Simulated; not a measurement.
# TaF3: response under several functionals

Aim: for TaF3, repeat the response with other functionals.

Computed with an electronic-structure code (DFT PBE, scalar-relativistic, plane waves, PAW, unless a step's input says otherwise).

1 further run of the same task is left out (set aside as unsound or not needed).

### Step 1. The system as given

It takes space group Pm-3m (No. 221, cubic). The conventional cell has a = 4.130 Å, b = 4.130 Å, c = 4.130 Å, α = 90.00°, β = 90.00°, γ = 90.00°. Ta (site symmetry m-3m) is surrounded by 6 F at 2.07 Å. F (site symmetry 4/mmm) is surrounded by 2 Ta at 2.07 Å.

Coordinates:

```xyz
4
Lattice="4.1300 0.0000 0.0000 0.0000 4.1300 0.0000 0.0000 0.0000 4.1300" Properties=species:S:1:pos:R:3 pbc="T T T"
Ta    0.0000    0.0000    0.0000
F     2.0650    0.0000    0.0000
F     0.0000    2.0650    0.0000
F     0.0000    0.0000    2.0650
```

It is the result of an earlier relaxation at this level (volume 17.61 Å³/atom; gap on the mesh: none (metal)).

### Step 2. Relaxing with r2SCAN

input.yaml

```yaml
crystal:
  lattice:
    - [4.1300256714, 0.0, 0.0]
    - [0.0, 4.1300256714, 0.0]
    - [0.0, 0.0, 4.1300256714]
  atoms:
    - { symbol: Ta, position: [0.0, 0.0, 0.0] }
    - { symbol: F, position: [0.5, 0.0, 0.0] }
    - { symbol: F, position: [0.0, 0.5, 0.0] }
    - { symbol: F, position: [0.0, 0.0, 0.5] }
basis:
  ecutwfc: 500
kpoints:
  mp_grid: { grid: [10, 10, 10] }
hamiltonian:
  xc: r2scan
scf:
  occupations: { method: fermi_dirac, width: 0.15 }
output:
  forces: true
  stress: true
  eigenvalues: true
relax:
  adjacent_minimum: "off"
  f_tol: 0.001
  max_steps: 60
  cell: { stress_tol: 0.01 }
```

The program printed:

```text
Warning: RAYON_NUM_THREADS=1 ignored (pool sized by the plan → 1); use --threads N
band count auto-derived: 22 (N_el = 34.0; filled up to band 17; 21 by the electrons, moments and atoms)
Engine: dft, aarch64-unknown-linux-gnu
Pseudopotentials: kind: paw
Pseudopotential: Ta, paw, valence charge 13, recommended cutoff 500 eV (meta_gga), Ta.paw
Pseudopotential: F, paw, valence charge 7, recommended cutoff 500 eV (meta_gga), F.paw
Functional definition: r2SCAN
  parameter k0 = 0.174
  parameter k1 = 0.065
  parameter a1 = 4.9479
  exchange = r2scan_x(k0 = k0, k1 = k1, a1 = a1)
  correlation = r2scan_c
Crystal: 4 atoms, lattice volume = 70.446 Å³
Basis set: ecut = 500 eV, 1791 PW (Γ), exchange–correlation on 128×128×128 points (64 copies of the dense FFT grid, shifted against one another)
Bands: 22, of which v1, the nominal top of the filled ones, is band 17 counted from 1 (16 counted from 0)
Symmetry: 48 space group operations
Space group: Pm-3m (ITA 221), of the structure as read, at distance tolerance 4.1e-5 Å
k-points: 56 of 1000
Non-local potential: Ta, projectors of the file, l = 0: 3, l = 1: 2, l = 2: 2, l = 3: 1
Non-local potential: F, projectors of the file, l = 0: 2, l = 1: 2, l = 2: 1
PAW form: soft (Blöchl's): semilocal exchange-correlation on the pseudo side does not see the compensation charge
PAW frozen core: Ta, regenerated for the run's functional (the file was generated under x = pbe(κ = 0.804, μ = 0.2195149727645171), c = pbe(β = 0.06672455060314922))
PAW frozen core: F, regenerated for the run's functional (the file was generated under x = pbe(κ = 0.804, μ = 0.2195149727645171), c = pbe(β = 0.06672455060314922))
PAW one-centre angular grid: Ta, 590 points (default); XC on 160 Gauss nodes
PAW one-centre angular grid: F, 302 points (default); XC on 160 Gauss nodes
Initial density: superposition of atomic densities (neutral atoms: chi_scale 0, normalization atom), corrected by the library's trained network
Initial wavefunctions: pseudopotential atomic-orbital guess
Functional: x = r2scan, c = r2scan; τ floored in thin density (d = 2e-4 eV/Å³)
SCF iter   1: F=—  HF=-12375.205316 eV  |F-HF|=—  |Δ(HF+E_count)|=         —  Δρ=8.33e-3  dr2=2.94e-2  dr2_τ=1.25e-1  ethr=1.77e-3  ⟨swp⟩=5.1  Hψ=5659  notcnv=0
preconditioner: auto → LDOS  [metal: Δε(μ)=0.029 eV  Ē_g=10.877 eV  σ=0.150 eV  W_gap=0.05  n_scr=18 (ndim 8)  ℏωp=19.8 eV  f_vac=0.295  D(μ)=3.36/eV (n_scr^D=26)  β→1.0]
SCF iter   2: F=—  HF=-12375.292781 eV  |F-HF|=—  |Δ(HF+E_count)|=   8.75e-2  Δρ=2.21e-3  dr2=1.17e-3  dr2_τ=4.95e-4  ethr=8.64e-5  ⟨swp⟩=2.0  Hψ=2852  notcnv=0
SCF iter   3: F=—  HF=-12375.293567 eV  |F-HF|=—  |Δ(HF+E_count)|=   7.86e-4  Δρ=1.07e-3  dr2=4.69e-4  dr2_τ=3.45e-5  ethr=3.43e-6  ⟨swp⟩=2.0  Hψ=2208  notcnv=0
SCF iter   4: F=—  HF=-12375.293429 eV  |F-HF|=—  |Δ(HF+E_count)|=   1.39e-4  Δρ=1.94e-4  dr2=1.65e-5  dr2_τ=3.11e-6  ethr=1.38e-6  ⟨swp⟩=2.0  Hψ=1760  notcnv=0
SCF iter   5: F=—  HF=-12375.293433 eV  |F-HF|=—  |Δ(HF+E_count)|=   4.76e-6  Δρ=6.10e-5  dr2=3.40e-6  dr2_τ=8.00e-8  ethr=4.86e-8  ⟨swp⟩=2.8  Hψ=2342  notcnv=0
SCF iter   6: F=—  HF=-12375.293433 eV  |F-HF|=—  |Δ(HF+E_count)|=   8.32e-7  Δρ=1.65e-5  dr2=2.27e-7  dr2_τ=1.13e-8  ethr=1.00e-8  ⟨swp⟩=2.2  Hψ=1952  notcnv=0
SCF iter   7: F=-12375.293433 eV  HF=-12375.293433 eV  |F-HF|=4.53e-10  |Δ(HF+E_count)|=   9.24e-9  Δρ=1.91e-6  dr2=1.59e-9  dr2_τ=4.70e-10  ethr=2.94e-10  ⟨swp⟩=5.2  Hψ=4627  notcnv=0
SCF 1 converged in 7 iterations: F = -12375.293433 eV  dr2 = 1.59e-9
relax step   1: F+E_penalty+E_count = -12375.29343262 eV  Δ(F+E_penalty+E_count) = +0.000e0 eV  max|allowed force component| = 9.401e-30 eV/Å  Δτ_max = 0.0000 Å  P = -2.675 GPa  Ω = 70.446 Å³  (7 SCF iters, dr2 threshold 1.00e-7 eV, accepted)
Crystal: 4 atoms, lattice volume = 68.836 Å³
Basis set: ecut = 500 eV, 1743 PW (Γ), exchange–correlation on 128×128×128 points (64 copies of the dense FFT grid, shifted against one another)
Initial density: handed on by an earlier stage of this run
Initial wavefunctions: those handed on with the density
iter 1 solved again at ethr=2.55e-5 eV; its pass at ethr=3.10e-3 eV (dr2=8.68e-3 eV) is discarded
SCF iter   1: F=—  HF=-12375.294310 eV  |F-HF|=—  |Δ(HF+E_count)|=         —  Δρ=2.47e-3  dr2=8.48e-3  dr2_τ=1.86e-2  ethr=2.55e-5  ⟨swp⟩=1.0  Hψ=6039  notcnv=0
preconditioner: auto → LDOS  [metal: Δε(μ)=0.031 eV  Ē_g=10.973 eV  σ=0.150 eV  W_gap=0.05  n_scr=18 (ndim 8)  ℏωp=20.0 eV  f_vac=0.301  D(μ)=3.21/eV (n_scr^D=26)  β→1.0]
SCF iter   2: F=—  HF=-12375.309474 eV  |F-HF|=—  |Δ(HF+E_count)|=   1.52e-2  Δρ=1.28e-3  dr2=1.18e-3  dr2_τ=1.29e-4  ethr=2.49e-5  ⟨swp⟩=2.0  Hψ=2055  notcnv=0
SCF iter   3: F=—  HF=-12375.309509 eV  |F-HF|=—  |Δ(HF+E_count)|=   3.51e-5  Δρ=4.38e-4  dr2=1.43e-4  dr2_τ=3.45e-6  ethr=3.46e-6  ⟨swp⟩=2.6  Hψ=2311  notcnv=0
SCF iter   4: F=—  HF=-12375.309491 eV  |F-HF|=—  |Δ(HF+E_count)|=   1.83e-5  Δρ=1.48e-4  dr2=8.31e-6  dr2_τ=1.31e-6  ethr=4.20e-7  ⟨swp⟩=2.4  Hψ=2041  notcnv=0
SCF iter   5: F=—  HF=-12375.309489 eV  |F-HF|=—  |Δ(HF+E_count)|=   2.11e-6  Δρ=3.71e-5  dr2=7.86e-7  dr2_τ=3.22e-8  ethr=2.44e-8  ⟨swp⟩=2.0  Hψ=2165  notcnv=0
SCF iter   6: F=-12375.309489 eV  HF=-12375.309489 eV  |F-HF|=1.31e-9  |Δ(HF+E_count)|=   1.29e-7  Δρ=3.77e-6  dr2=9.26e-9  dr2_τ=4.27e-9  ethr=1.18e-9  ⟨swp⟩=5.9  Hψ=5036  notcnv=0
SCF 2 converged in 6 iterations: F = -12375.309489 eV  dr2 = 9.26e-9
relax step   2: F+E_penalty+E_count = -12375.30948900 eV  Δ(F+E_penalty+E_count) = -1.606e-2 eV  max|allowed force component| = 3.086e-30 eV/Å  Δτ_max = 0.0000 Å  P = -0.251 GPa  Ω = 68.836 Å³  energy of the carried Pulay correction = +1.085e-3 eV  (6 SCF iters, dr2 threshold 4.00e-7 eV, accepted)
Crystal: 4 atoms, lattice volume = 68.673 Å³
iter 1 solved again at ethr=2.55e-7 eV; its pass at ethr=3.10e-3 eV (dr2=8.67e-5 eV) is discarded
SCF iter   1: F=—  HF=-12375.309546 eV  |F-HF|=—  |Δ(HF+E_count)|=         —  Δρ=2.57e-4  dr2=9.08e-5  dr2_τ=1.98e-4  ethr=2.55e-7  ⟨swp⟩=2.1  Hψ=5856  notcnv=0
preconditioner: auto → LDOS  [metal: Δε(μ)=0.025 eV  Ē_g=11.026 eV  σ=0.150 eV  W_gap=0.04  n_scr=18 (ndim 8)  ℏωp=20.0 eV  f_vac=0.303  D(μ)=3.23/eV (n_scr^D=26)  β→1.0]
SCF iter   2: F=—  HF=-12375.309723 eV  |F-HF|=—  |Δ(HF+E_count)|=   1.78e-4  Δρ=1.28e-4  dr2=1.22e-5  dr2_τ=1.39e-6  ethr=2.55e-7  ⟨swp⟩=2.1  Hψ=1989  notcnv=0
SCF iter   3: F=—  HF=-12375.309724 eV  |F-HF|=—  |Δ(HF+E_count)|=   4.27e-7  Δρ=5.67e-5  dr2=1.96e-6  dr2_τ=7.60e-8  ethr=3.58e-8  ⟨swp⟩=2.6  Hψ=2343  notcnv=0
SCF iter   4: F=—  HF=-12375.309724 eV  |F-HF|=—  |Δ(HF+E_count)|=   2.90e-7  Δρ=1.95e-5  dr2=1.76e-7  dr2_τ=1.92e-8  ethr=5.78e-9  ⟨swp⟩=2.1  Hψ=1777  notcnv=0
SCF iter   5: F=-12375.309723 eV  HF=-12375.309723 eV  |F-HF|=7.73e-9  |Δ(HF+E_count)|=   4.79e-8  Δρ=4.20e-6  dr2=1.05e-8  dr2_τ=4.40e-10  ethr=4.65e-10  ⟨swp⟩=4.5  Hψ=4499  notcnv=0
SCF 3 converged in 5 iterations: F = -12375.309723 eV  dr2 = 1.05e-8
relax step   3: F+E_penalty+E_count = -12375.30972348 eV  Δ(F+E_penalty+E_count) = -2.345e-4 eV  max|allowed force component| = 2.289e-30 eV/Å  Δτ_max = 0.0000 Å  P = +0.011 GPa  Ω = 68.673 Å³  energy of the carried Pulay correction = +1.197e-3 eV  (5 SCF iters, dr2 threshold 1.58e-7 eV, accepted)
Crystal: 4 atoms, lattice volume = 68.680 Å³
iter 1 solved again at ethr=4.16e-10 eV; its pass at ethr=3.10e-3 eV (dr2=1.41e-7 eV) is discarded
SCF iter   1: F=—  HF=-12375.309719 eV  |F-HF|=—  |Δ(HF+E_count)|=         —  Δρ=9.33e-6  dr2=1.34e-7  dr2_τ=3.80e-7  ethr=4.16e-10  ⟨swp⟩=2.0  Hψ=5859  notcnv=0
preconditioner: auto → LDOS  [metal: Δε(μ)=0.012 eV  Ē_g=11.028 eV  σ=0.150 eV  W_gap=0.02  n_scr=18 (ndim 8)  ℏωp=20.0 eV  f_vac=0.303  D(μ)=3.23/eV (n_scr^D=26)  β→1.0]
SCF iter   2: F=—  HF=-12375.309719 eV  |F-HF|=—  |Δ(HF+E_count)|=   3.72e-7  Δρ=4.94e-6  dr2=1.68e-8  dr2_τ=1.94e-9  ethr=3.94e-10  ⟨swp⟩=2.0  Hψ=2084  notcnv=0
SCF iter   3: F=—  HF=-12375.309719 eV  |F-HF|=—  |Δ(HF+E_count)|=   1.53e-9  Δρ=1.71e-6  dr2=2.16e-9  dr2_τ=8.58e-11  ethr=4.94e-11  ⟨swp⟩=2.3  Hψ=2010  notcnv=0
SCF iter   4: F=—  HF=-12375.309719 eV  |F-HF|=—  |Δ(HF+E_count)|=  3.35e-10  Δρ=9.81e-7  dr2=4.55e-10  dr2_τ=2.63e-11  ethr=1.00e-12  ⟨swp⟩=4.8  Hψ=4615  notcnv=0
SCF iter   5: F=-12375.309719 eV  HF=-12375.309719 eV  |F-HF|=1.09e-11  |Δ(HF+E_count)|=  1.11e-10  Δρ=1.37e-7  dr2=1.48e-11  dr2_τ=8.48e-13  ethr=1.00e-12  ⟨swp⟩=4.7  Hψ=4058  notcnv=0
SCF 4 converged in 5 iterations: F = -12375.309719 eV  dr2 = 1.48e-11
relax step   4: F+E_penalty+E_count = -12375.30971888 eV  Δ(F+E_penalty+E_count) = +4.598e-6 eV  max|allowed force component| = 1.818e-29 eV/Å  Δτ_max = 0.0000 Å  P = +0.000 GPa  Ω = 68.680 Å³  energy of the carried Pulay correction = +1.192e-3 eV  (5 SCF iters, dr2 threshold 3.24e-10 eV, accepted)
Basis set: ecut = 500 eV, 1743 PW (Γ), exchange–correlation on 120×120×120 points (64 copies of the dense FFT grid, shifted against one another)
Initial wavefunctions: pseudopotential atomic-orbital guess (no wavefunctions were taken with the density)
iter 1 solved again at ethr=4.58e-9 eV; its pass at ethr=3.10e-3 eV (dr2=1.56e-6 eV) is discarded
SCF iter   1: F=—  HF=-12375.308380 eV  |F-HF|=—  |Δ(HF+E_count)|=         —  Δρ=1.10e-4  dr2=8.36e-7  dr2_τ=3.36e-6  ethr=4.58e-9  ⟨swp⟩=3.5  Hψ=9462  notcnv=0
preconditioner: auto → LDOS  [metal: Δε(μ)=0.013 eV  Ē_g=11.028 eV  σ=0.150 eV  W_gap=0.02  n_scr=18 (ndim 8)  ℏωp=20.0 eV  f_vac=0.311  D(μ)=3.23/eV (n_scr^D=26)  β→1.0]
SCF iter   2: F=—  HF=-12375.308382 eV  |F-HF|=—  |Δ(HF+E_count)|=   1.88e-6  Δρ=2.33e-5  dr2=1.68e-7  dr2_τ=1.59e-8  ethr=2.46e-9  ⟨swp⟩=2.0  Hψ=1908  notcnv=0
SCF iter   3: F=—  HF=-12375.308382 eV  |F-HF|=—  |Δ(HF+E_count)|=   4.75e-8  Δρ=7.55e-6  dr2=1.58e-8  dr2_τ=3.62e-9  ethr=4.93e-10  ⟨swp⟩=2.0  Hψ=1937  notcnv=0
SCF iter   4: F=—  HF=-12375.308382 eV  |F-HF|=—  |Δ(HF+E_count)|=   3.55e-9  Δρ=1.38e-6  dr2=6.85e-10  dr2_τ=8.95e-11  ethr=4.64e-11  ⟨swp⟩=2.1  Hψ=1864  notcnv=0
SCF iter   5: F=—  HF=-12375.308382 eV  |F-HF|=—  |Δ(HF+E_count)|=  6.00e-11  Δρ=2.98e-7  dr2=7.53e-11  dr2_τ=3.49e-12  ethr=2.01e-12  ⟨swp⟩=2.2  Hψ=1754  notcnv=0
SCF iter   6: F=—  HF=-12375.308382 eV  |F-HF|=—  |Δ(HF+E_count)|=  2.36e-11  Δρ=5.42e-8  dr2=2.16e-12  dr2_τ=3.02e-13  ethr=1.00e-12  ⟨swp⟩=1.6  Hψ=1297  notcnv=0
SCF iter   7: F=-12375.308382 eV  HF=-12375.308382 eV  |F-HF|=7.28e-12  |Δ(HF+E_count)|=  9.09e-12  Δρ=1.26e-8  dr2=8.24e-14  dr2_τ=7.69e-15  ethr=1.00e-12  ⟨swp⟩=4.9  Hψ=4783  notcnv=0
SCF 5 converged in 7 iterations: F = -12375.308382 eV  dr2 = 8.24e-14
relax step   5: F+E_penalty+E_count = -12375.30838216 eV  Δ(F+E_penalty+E_count) = +1.337e-3 eV  max|allowed force component| = 2.245e-29 eV/Å  Δτ_max = 0.0000 Å  P = +0.017 GPa  Ω = 68.680 Å³  stress off target by 1.72e-2 GPa  SCF on the basis re-selected at this cell (its energy is not comparable with the rows above)  (7 SCF iters)
basis re-selected at this cell: Δ(F+E_penalty+E_count) = +1.337e-3 eV, ΔP = +0.017 GPa vs the last step (what re-selecting the basis moved, of the pressure what is left beyond the Pulay correction that the steps carried, after the strain that the cell walked since its last selection, with what the two solves' SCF thresholds leave and, on support functions, any second-order correction that the steps lacked; it is no measure of the basis error at this ecutwfc). The dense FFT grid was sized anew with the basis: this SCF ran on 30×30×30 points, the steps before it on 32×32×32, so part of this shift can come from that change (see relax.cell in the input reference). This SCF's stress stands 1.72e-2 GPa from its target on what of the cell is left free (relax.cell.stress_tol is 1.00e-2 GPa) and its largest allowed force component is 2.24e-29 eV/Å (relax.f_tol is 1.00e-3 eV/Å): not within both, so this SCF does not close the relaxation
Crystal: 4 atoms, lattice volume = 68.691 Å³
iter 1 solved again at ethr=1.14e-9 eV; its pass at ethr=3.10e-3 eV (dr2=3.87e-7 eV) is discarded
SCF iter   1: F=—  HF=-12375.308375 eV  |F-HF|=—  |Δ(HF+E_count)|=         —  Δρ=1.70e-5  dr2=3.97e-7  dr2_τ=8.51e-7  ethr=1.14e-9  ⟨swp⟩=2.1  Hψ=5851  notcnv=0
preconditioner: auto → LDOS  [metal: Δε(μ)=0.013 eV  Ē_g=11.027 eV  σ=0.150 eV  W_gap=0.02  n_scr=18 (ndim 8)  ℏωp=20.0 eV  f_vac=0.311  D(μ)=3.23/eV (n_scr^D=26)  β→1.0]
SCF iter   2: F=—  HF=-12375.308375 eV  |F-HF|=—  |Δ(HF+E_count)|=   7.67e-7  Δρ=8.23e-6  dr2=5.51e-8  dr2_τ=5.84e-9  ethr=1.14e-9  ⟨swp⟩=2.1  Hψ=1978  notcnv=0
SCF iter   3: F=—  HF=-12375.308375 eV  |F-HF|=—  |Δ(HF+E_count)|=   1.02e-9  Δρ=3.45e-6  dr2=7.67e-9  dr2_τ=2.77e-10  ethr=1.62e-10  ⟨swp⟩=2.6  Hψ=2248  notcnv=0
SCF iter   4: F=-12375.308375 eV  HF=-12375.308375 eV  |F-HF|=4.04e-10  |Δ(HF+E_count)|=  9.24e-10  Δρ=1.16e-6  dr2=6.37e-10  dr2_τ=6.88e-11  ethr=2.18e-12  ⟨swp⟩=3.5  Hψ=4996  notcnv=0
SCF 6 converged in 4 iterations: F = -12375.308375 eV  dr2 = 6.37e-10
relax step   6: F+E_penalty+E_count = -12375.30837545 eV  Δ(F+E_penalty+E_count) = +6.703e-6 eV  max|allowed force component| = 6.455e-30 eV/Å  Δτ_max = 0.0000 Å  P = -0.000 GPa  Ω = 68.691 Å³  energy of the carried Pulay correction = -7.272e-6 eV  (4 SCF iters, dr2 threshold 7.41e-10 eV, accepted)
iter 1 solved again at ethr=8.00e-10 eV; its pass at ethr=3.10e-3 eV (dr2=2.72e-7 eV) is discarded
SCF iter   1: F=—  HF=-12375.308375 eV  |F-HF|=—  |Δ(HF+E_count)|=         —  Δρ=1.14e-6  dr2=6.40e-10  dr2_τ=7.34e-11  ethr=8.00e-10  ⟨swp⟩=4.1  Hψ=9958  notcnv=0
SCF iter   2: F=—  HF=-12375.308375 eV  |F-HF|=—  |Δ(HF+E_count)|=   1.26e-7  Δρ=8.65e-7  dr2=3.25e-10  dr2_τ=2.79e-11  ethr=1.88e-12  ⟨swp⟩=2.1  Hψ=2234  notcnv=0
SCF iter   3: F=—  HF=-12375.308375 eV  |F-HF|=—  |Δ(HF+E_count)|=  4.00e-11  Δρ=2.71e-7  dr2=6.56e-11  dr2_τ=2.67e-12  ethr=1.00e-12  ⟨swp⟩=2.0  Hψ=1736  notcnv=0
SCF iter   4: F=—  HF=-12375.308375 eV  |F-HF|=—  |Δ(HF+E_count)|=  2.00e-11  Δρ=4.75e-8  dr2=1.74e-12  dr2_τ=1.62e-13  ethr=1.00e-12  ⟨swp⟩=1.1  Hψ=1242  notcnv=0
SCF iter   5: F=-12375.308375 eV  HF=-12375.308375 eV  |F-HF|=1.82e-12  |Δ(HF+E_count)|=  3.64e-12  Δρ=6.40e-9  dr2=3.64e-14  dr2_τ=2.17e-15  ethr=1.00e-12  ⟨swp⟩=5.0  Hψ=4795  notcnv=0
SCF 7 converged in 5 iterations: F = -12375.308375 eV  dr2 = 3.64e-14
relax step   7: F+E_penalty+E_count = -12375.30837545 eV  Δ(F+E_penalty+E_count) = -2.037e-10 eV  max|allowed force component| = 4.133e-30 eV/Å  Δτ_max = 0.0000 Å  P = -0.000 GPa  Ω = 68.691 Å³  stress off target by 1.30e-4 GPa  SCF on the basis re-selected at this cell (its energy is not comparable with the rows above)  (5 SCF iters)
basis re-selected at this cell: Δ(F+E_penalty+E_count) = -2.037e-10 eV, ΔP = -0.000 GPa vs the last step (what re-selecting the basis moved, of the pressure what is left beyond the Pulay correction that the steps carried, after the strain that the cell walked since its last selection, with what the two solves' SCF thresholds leave and, on support functions, any second-order correction that the steps lacked; it is no measure of the basis error at this ecutwfc). This SCF's stress stands 1.30e-4 GPa from its target on what of the cell is left free (relax.cell.stress_tol is 1.00e-2 GPa) and its largest allowed force component is 4.13e-30 eV/Å (relax.f_tol is 1.00e-3 eV/Å): within both
SCF converged after 5 iterations
Free energy (F): -12375.308375 eV
Harris-Foulkes:  -12375.308375 eV  (|F-HF|=1.82e-12)
Internal energy: -12375.070526 eV  (E = F + TS)
E sigma→0 (E₀):  -12375.189451 eV
Entropy (-TS):   -0.237850 eV (-59.462 meV/atom)
Fermi energy:    7.984491 eV
--- Per-component energies (eV) ---
  E_band       = -451.097830
  E_kinetic    = 993.769155
  E_local      = -3499.915090  (includes V_loc(G=0)·N_el)
  E_nonlocal   = 233.112556
  E_hartree    = 1340.488913
  E_xc         = -439.749110
  E_vxc        = -566.636319  (∫ρ·V_xc dr)
  E_paw        = -9032.556162  (= ΣΔE_a)
  E_vpaw       = -328.799204  (= ΣTr[D̂ρ^β])
  E_aug_tail   = 0.003267  (compensation charges beyond the density's cutoff)
  E_vtau       = 36.389970  (kinetic-family band-sum trace: ∫τ·v_τ [+ j·A + Jᵃ·Aᵃ] dr)
  E_ewald      = -1969.373600
  E_core_change = -0.850455  (= ΣΔE_core)
  E_smearing   = -0.237850  (= −TS)
  E_closure    = -0.000000  (closes the sum)
  Σ components = -12375.308375   (vs F -12375.308375, Δ=0.00e0)
--- Forces (eV/Å), atoms counted from 1 ---
  atom   1  Ta    -0.00000000     0.00000000     0.00000000
  atom   2  F     -0.00000000     0.00000000    -0.00000000
  atom   3  F      0.00000000    -0.00000000     0.00000000
  atom   4  F     -0.00000000     0.00000000     0.00000000
  max |Σ_I F_I| component: 4.50e-30 eV/Å
--- Stress (GPa, compression-positive) ---
       -0.000130       0.000000      -0.000000
        0.000000      -0.000130      -0.000000
       -0.000000      -0.000000      -0.000130
  P = ⅓ Tr σ = -0.0001 GPa (-0.001 kbar)
--- Band table (eV; the first three rows and the last of 56) ---
  k-point 0: bands = ["-64.1934", "-30.1864", "-30.1864", "-30.1864", "-21.4930", "-21.2379", "-21.2379", "-1.8741", "-1.8741", "-1.8741", "-0.8113", "-0.8113", "-0.8113", "-0.7739", "-0.7739", "-0.7739", "7.0744", "7.0744", "7.0744", "7.9912", "10.1855", "10.1855"]
  k-point 1: bands = ["-64.1933", "-30.2067", "-30.1862", "-30.1862", "-21.4695", "-21.2375", "-21.1944", "-2.0358", "-1.8663", "-1.8663", "-0.9155", "-0.8489", "-0.8489", "-0.7891", "-0.7891", "-0.7833", "7.0801", "7.1881", "7.1881", "8.1337", "10.1940", "10.4224"]
  k-point 2: bands = ["-64.1932", "-30.2588", "-30.1855", "-30.1855", "-21.4341", "-21.2366", "-21.0526", "-2.5109", "-1.8425", "-1.8425", "-1.0923", "-0.9834", "-0.9834", "-0.8080", "-0.7916", "-0.7916", "7.0953", "7.4862", "7.4862", "8.5113", "10.2160", "10.9742"]
  k-point 55: bands = ["-64.1913", "-30.3834", "-30.3834", "-30.3834", "-20.5974", "-20.5974", "-20.5974", "-3.9206", "-3.6978", "-3.6978", "-2.4322", "-2.4322", "-2.4322", "-0.2468", "-0.2468", "-0.2468", "9.3471", "9.3471", "9.3471", "12.3039", "14.2994", "14.2994"]
--- Relaxed structure (5 steps of the walk, 5 accepted, 2 SCFs on fresh bases) ---
  F+E_penalty+E_count = -12375.30837545 eV   max|allowed force component| = 4.133e-30 eV/Å   (the final SCF, on the basis selected at the relaxed cell)
  cell:  # Å, volume = 68.6908 Å³
    - [4.095429790000191, 1.6661300195974992e-33, 0.0]
    - [1.6661300195974992e-33, 4.095429790000191, 6.419766481290786e-35]
    - [0.0, 6.419766481290786e-35, 4.095429790000191]
  atoms:
    - { symbol: Ta, position: [-3.6431559721114297e-37, 3.2257110182670135e-38, 4.1744495514258994e-38] }
    - { symbol: F, position: [0.5, 4.364197259358509e-38, -3.7949541370976293e-39] }
    - { symbol: F, position: [-1.8215779861561383e-37, 0.5, -6.451422034258756e-38] }
    - { symbol: F, position: [-1.214385324185051e-37, 1.650805049894264e-37, 0.5] }
```

It took 75 s on 1 thread of an Arm CPU, shared host; peak memory 0.53 GiB.

The steps of the relaxation:

| step | energy from step 1 (eV/cell) | largest force component (eV/Å) | pressure (GPa) | volume (Å³) |
| --- | --- | --- | --- | --- |
| 1 | 0.0000 | 0.0000 | -2.68 | 70.45 |
| 2 | -0.0161 | 0.0000 | -0.25 | 68.84 |
| 3 | -0.0163 | 0.0000 | 0.01 | 68.67 |
| 4 | -0.0163 | 0.0000 | 0.00 | 68.68 |
| 5 | -0.0149 | 0.0000 | 0.02 | 68.68 |
| 6 | -0.0149 | 0.0000 | 0.00 | 68.69 |
| 7 | -0.0149 | 0.0000 | 0.00 | 68.69 |

Step 1 is the start. Steps 5, 7 each repeat the geometry before them on a plane-wave basis chosen anew, so the energy can jump there without any move.

|  | before | after | change |
| --- | --- | --- | --- |
| a (Å) | 4.130 | 4.095 | -0.8 % |
| b (Å) | 4.130 | 4.095 | -0.8 % |
| c (Å) | 4.130 | 4.095 | -0.8 % |
| volume (Å³/atom) | 17.61 | 17.17 | -2.5 % |
| shortest distance (Å) | 2.065 | 2.048 | -0.8 % |
| space group (0.01 Å) | Pm-3m | Pm-3m | same |

The run keeps the 48 symmetry operations of the start, so it could not have lowered the symmetry.

(Continued in part 2 of 3.)
